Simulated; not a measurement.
# InH₂+ (singlet): one geometry, many settings at angle H2–In1–H3 = 90.4°

What do other methods and options give for InH₂+ (singlet) at this geometry, and how long do they take?

The runs use an electronic-structure code, Gaussian basis; the settings change from run to run.

18 further runs of the same task are left out: 6 for a known fault of the program, 9 that didn't finish, 3 set aside as unsound or not needed.

### 1 The geometry

The geometry derives from a PBE0/def2-TZVP stationary point (not a proven minimum). One angle is set to the value named; bond lengths are kept. No spin-orbit coupling is included. Elements past krypton take def2 core potentials.

3 atoms, charge 1, spin multiplicity 1.

Atoms are counted from 1 here; the program's logs count them from 0.

Bond lengths: In1–H2 1.665 Å, In1–H3 1.665 Å. Angles: H2–In1–H3 90.4°.

Geometry (Å):

```
In   -0.02025    0.00000    0.00000
H     1.15325    0.00000   -1.18172
H     1.15325    0.00000    1.18172
```

### 2 CCSDT(Q)/B on RHF/def2-TZVP

in.yaml reads:

```yaml
crystal:
  periodic: [false, false, false]
  atoms:
    - {symbol: In, position_ang: [-0.020248, 0.000000, 0.000000]}
    - {symbol: H, position_ang: [1.153250, 0.000000, -1.181719]}
    - {symbol: H, position_ang: [1.153250, 0.000000, 1.181719]}
basis:
  gaussian: {orbitals: def2-TZVP}
total_charge: 1
magnetization: {spin_polarized: false}
correlation: {method: ccsdt_q_b, electrons: outside_noble_gas}
accuracy: high
```

Command:

```
$ dft run in.yaml --threads 1 --pin off --events-out ev --progress --plain --max-ram 2393MiB
```

Log (excerpt; [...] marks lines left out):

```text
Functional definition: HF
  name "HF"
  cite "Fock, Z. Phys. 61, 126 (1930) doi:10.1007/BF01340294"
  parent pbe
[...]
1179 factors; integrals over basis functions are off by at most 2.5e-9 eV
[...]
mean field -5170.44599694 eV, -190.0103857335 hartree, gradient 2.1e-8 eV, S^2 0.000000; 0 other end points of the search recorded, 0 dependent functions left out; unrestricted orbitals would lower it
9 core orbitals not correlated: weight in the atoms' cores, before any rotation towards them, 0.996 or more for the frozen orbitals, at most 0.003 for the correlated occupied ones
reference -5170.44599694 eV, -190.0103857335 hartree; 2, 2 occupied and 51, 51 virtual orbitals, 1179 factors
second order -1.52995461 eV of doubles, -0.00000000 eV of singles
cycle   1  -1.85443329 eV  change   -3.2e-1 eV  update   5.9e-2
[...]
cycle  21  -2.09638571 eV  change   3.0e-10 eV  update  1.5e-10
perturbative correction -0.00039929 eV, -0.0000146737 hartree
Total energy: -5172.54278194 eV, -190.0874411609 hartree
```

It took 3.1 s on 1 thread of AMD EPYC 9R45, shared host; peak memory 0.25 GiB.

From the report: correlation -2.0968 eV; T1 0.021; largest double amplitude 0.10.

### 3 CISDT/def2-SVP

in.yaml reads:

```yaml
crystal:
  periodic: [false, false, false]
  atoms:
    - {symbol: In, position_ang: [-0.020248, 0.000000, 0.000000]}
    - {symbol: H, position_ang: [1.153250, 0.000000, -1.181719]}
    - {symbol: H, position_ang: [1.153250, 0.000000, 1.181719]}
basis:
  gaussian: {orbitals: def2-SVP}
total_charge: 1
correlation: {active_space: {ras: {orbitals: [2, 0, 25], electrons: 4, max_holes: 3, max_particles: 3}, fixed_orbitals: true}}
accuracy: high
```

The command is unchanged.

Log:

```text
Functional definition: HF
  name "HF"
  cite "Fock, Z. Phys. 61, 126 (1930) doi:10.1007/BF01340294"
  parent pbe
  exchange = exact_x
  correlation = 0
852 factors; integrals over basis functions are off by at most 1.7e-9 eV
mean field evaluation 1: about -5169.5677 eV, gradient 1.1e1 eV
mean field evaluation 2: about -5169.5747 eV, gradient 1.1e1 eV
mean field evaluation 4: about -5170.1610 eV, gradient 7.4e-1 eV
mean field evaluation 8: about -5170.1638 eV, gradient 6.8e-4 eV
mean field -5170.16379195 eV, -190.0000148913 hartree, gradient 1.7e-8 eV, S^2 0.000000; 0 other end points of the search recorded, 0 dependent functions left out
reference -5170.16379195 eV, -190.0000148913 hartree; 11, 11 occupied and 25, 25 virtual orbitals, 852 factors
state -5172.09519591 eV, -190.0709926778 hartree
Total energy: -5172.09519591 eV, -190.0709926778 hartree
```

Wall time 0.54 s (1 thread of AMD EPYC 9R45, shared host).

From the report: 8,985 determinants.

### 4 CISD/def2-TZVP

in.yaml reads:

```yaml
crystal:
  periodic: [false, false, false]
  atoms:
    - {symbol: In, position_ang: [-0.020248, 0.000000, 0.000000]}
    - {symbol: H, position_ang: [1.153250, 0.000000, -1.181719]}
    - {symbol: H, position_ang: [1.153250, 0.000000, 1.181719]}
basis:
  gaussian: {orbitals: def2-TZVP}
total_charge: 1
correlation: {active_space: {ras: {orbitals: [2, 0, 51], electrons: 4, max_holes: 2, max_particles: 2}, fixed_orbitals: true}}
```

Launched as before.

Log:

```text
Functional definition: HF
  name "HF"
  cite "Fock, Z. Phys. 61, 126 (1930) doi:10.1007/BF01340294"
  parent pbe
  exchange = exact_x
  correlation = 0
591 factors; integrals over basis functions are off by at most 5.4e-4 eV
mean field evaluation 1: about -5169.4524 eV, gradient 2.2e1 eV
mean field evaluation 2: about -5169.4527 eV, gradient 2.2e1 eV
mean field evaluation 4: about -5170.4337 eV, gradient 1.3e0 eV
mean field evaluation 8: about -5170.4460 eV, gradient 5.8e-5 eV
mean field -5170.44598982 eV, -190.0103854718 hartree, gradient 2.0e-6 eV, S^2 0.000000; 0 other end points of the search recorded, 0 dependent functions left out
reference -5170.44598982 eV, -190.0103854718 hartree; 11, 11 occupied and 51, 51 virtual orbitals, 591 factors
state -5172.45290481 eV, -190.0841382374 hartree
Total energy: -5172.45290481 eV, -190.0841382374 hartree
```

Wall time 0.69 s (1 thread of AMD EPYC 9R45, shared host).

From the report: 3,731 determinants.

### 5 CCSDT on RHF/def2-TZVPP

in.yaml reads:

```yaml
crystal:
  periodic: [false, false, false]
  atoms:
    - {symbol: In, position_ang: [-0.020248, 0.000000, 0.000000]}
    - {symbol: H, position_ang: [1.153250, 0.000000, -1.181719]}
    - {symbol: H, position_ang: [1.153250, 0.000000, 1.181719]}
basis:
  gaussian: {orbitals: def2-TZVPP}
total_charge: 1
magnetization: {spin_polarized: false}
correlation: {method: ccsdt, electrons: outside_noble_gas}
```

Same command.

Log (excerpt; [...] marks lines left out):

```text
Functional definition: HF
  name "HF"
  cite "Fock, Z. Phys. 61, 126 (1930) doi:10.1007/BF01340294"
  parent pbe
[...]
1192 factors; integrals over basis functions are off by at most 1.5e-7 eV
[...]
mean field -5170.45328614 eV, -190.0106536064 hartree, gradient 3.1e-6 eV, S^2 0.000000; 0 other end points of the search recorded, 0 dependent functions left out; unrestricted orbitals would lower it
9 core orbitals not correlated: weight in the atoms' cores, before any rotation towards them, 0.996 or more for the frozen orbitals, at most 0.003 for the correlated occupied ones
reference -5170.45328614 eV, -190.0106536064 hartree; 2, 2 occupied and 67, 67 virtual orbitals, 1192 factors
second order -1.64573602 eV of doubles, -0.00000000 eV of singles
cycle   1  -1.95515293 eV  change   -3.1e-1 eV  update   5.8e-2
[...]
cycle  13  -2.19507573 eV  change    2.8e-7 eV  update   1.7e-7
Total energy: -5172.64836187 eV, -190.0913211518 hartree
```

Run time: 2.7 s. Hardware: 1 thread of AMD EPYC 9R45, shared host; peak memory 0.29 GiB.

From the report: correlation -2.1951 eV; T1 0.019; largest double amplitude 0.10.

### 6 FCI/def2-mTZVP

in.yaml, as its differences from that of step 5:

```diff
@@ -7,5 +7,5 @@
 basis:
-  gaussian: {orbitals: def2-TZVPP}
+  gaussian: {orbitals: def2-mTZVP}
 total_charge: 1
-magnetization: {spin_polarized: false}
-correlation: {method: ccsdt, electrons: outside_noble_gas}
+correlation: {method: fci, electrons: outside_noble_gas}
+output: {forces: true}
```

Same command.

Log (excerpt; [...] marks lines left out):

```text
Functional definition: HF
  name "HF"
  cite "Fock, Z. Phys. 61, 126 (1930) doi:10.1007/BF01340294"
  parent pbe
[...]
868 factors; integrals over basis functions are off by at most 1.9e-7 eV
[...]
mean field -5170.20856179 eV, -190.0016601527 hartree, gradient 2.1e-6 eV, S^2 0.000000; 0 other end points of the search recorded, 0 dependent functions left out; unrestricted orbitals would lower it
9 core orbitals not correlated: weight in the atoms' cores, before any rotation towards them, 0.997 or more for the frozen orbitals, at most 0.002 for the correlated occupied ones
reference -5170.20856179 eV, -190.0016601527 hartree; 2, 2 occupied and 31, 31 virtual orbitals, 868 factors
state -5171.96670729 eV, -190.0662708081 hartree
[...]
Total energy: -5171.96670729 eV, -190.0662708081 hartree
Atom 0 at    -0.020248     0.000000     0.000000 Å, force    -0.052433     0.000000     0.000000 eV/Å
Atom 1 at     1.153250     0.000000    -1.181719 Å, force     0.026216    -0.000000    -2.425379 eV/Å
Atom 2 at     1.153250     0.000000     1.181719 Å, force     0.026216    -0.000000     2.425379 eV/Å
Dipole moment:    -0.446278     0.000000     0.000000 e Å
```

Wall time 1.1 s (1 thread of AMD EPYC 9R45, shared host).

From the report: 74,312 determinants, symmetry A1.

### 7 All runs side by side

Where basis and cores are those of an earlier FCI/def2-TZVPP run (-5172.6489 eV), and the state is the same kind, the miss against it is given.

| level | correlated | functions | energy (eV) | from FCI (meV) | time |
| --- | --- | --- | --- | --- | --- |
| CCSDT(Q)/B on RHF/def2-TZVP | outside noble gas | 62 | -5172.5428 |  | 3.1 s |
| CISDT/def2-SVP | outside noble gas | 36 | -5172.0952 |  | 0.54 s |
| CISD/def2-TZVP | outside noble gas | 62 | -5172.4529 |  | 0.69 s |
| CCSDT on RHF/def2-TZVPP | outside noble gas | 78 | -5172.6484 | 0.6 | 2.7 s |
| FCI/def2-mTZVP | outside noble gas | 42 | -5171.9667 |  | 1.1 s |

### 8 Summary of results

| quantity | value |
| --- | --- |
| runs | 5 |
| quickest | CISDT/def2-SVP, 0.54 s |
| slowest | CCSDT(Q)/B on RHF/def2-TZVP, 3.1 s |

Total energies in different bases, with other cores or another treatment of relativity can't be set against each other. CCSDT(Q)/B on RHF/def2-TZVP took 6 times as long as CISDT/def2-SVP; the jobs differ in more than the method.
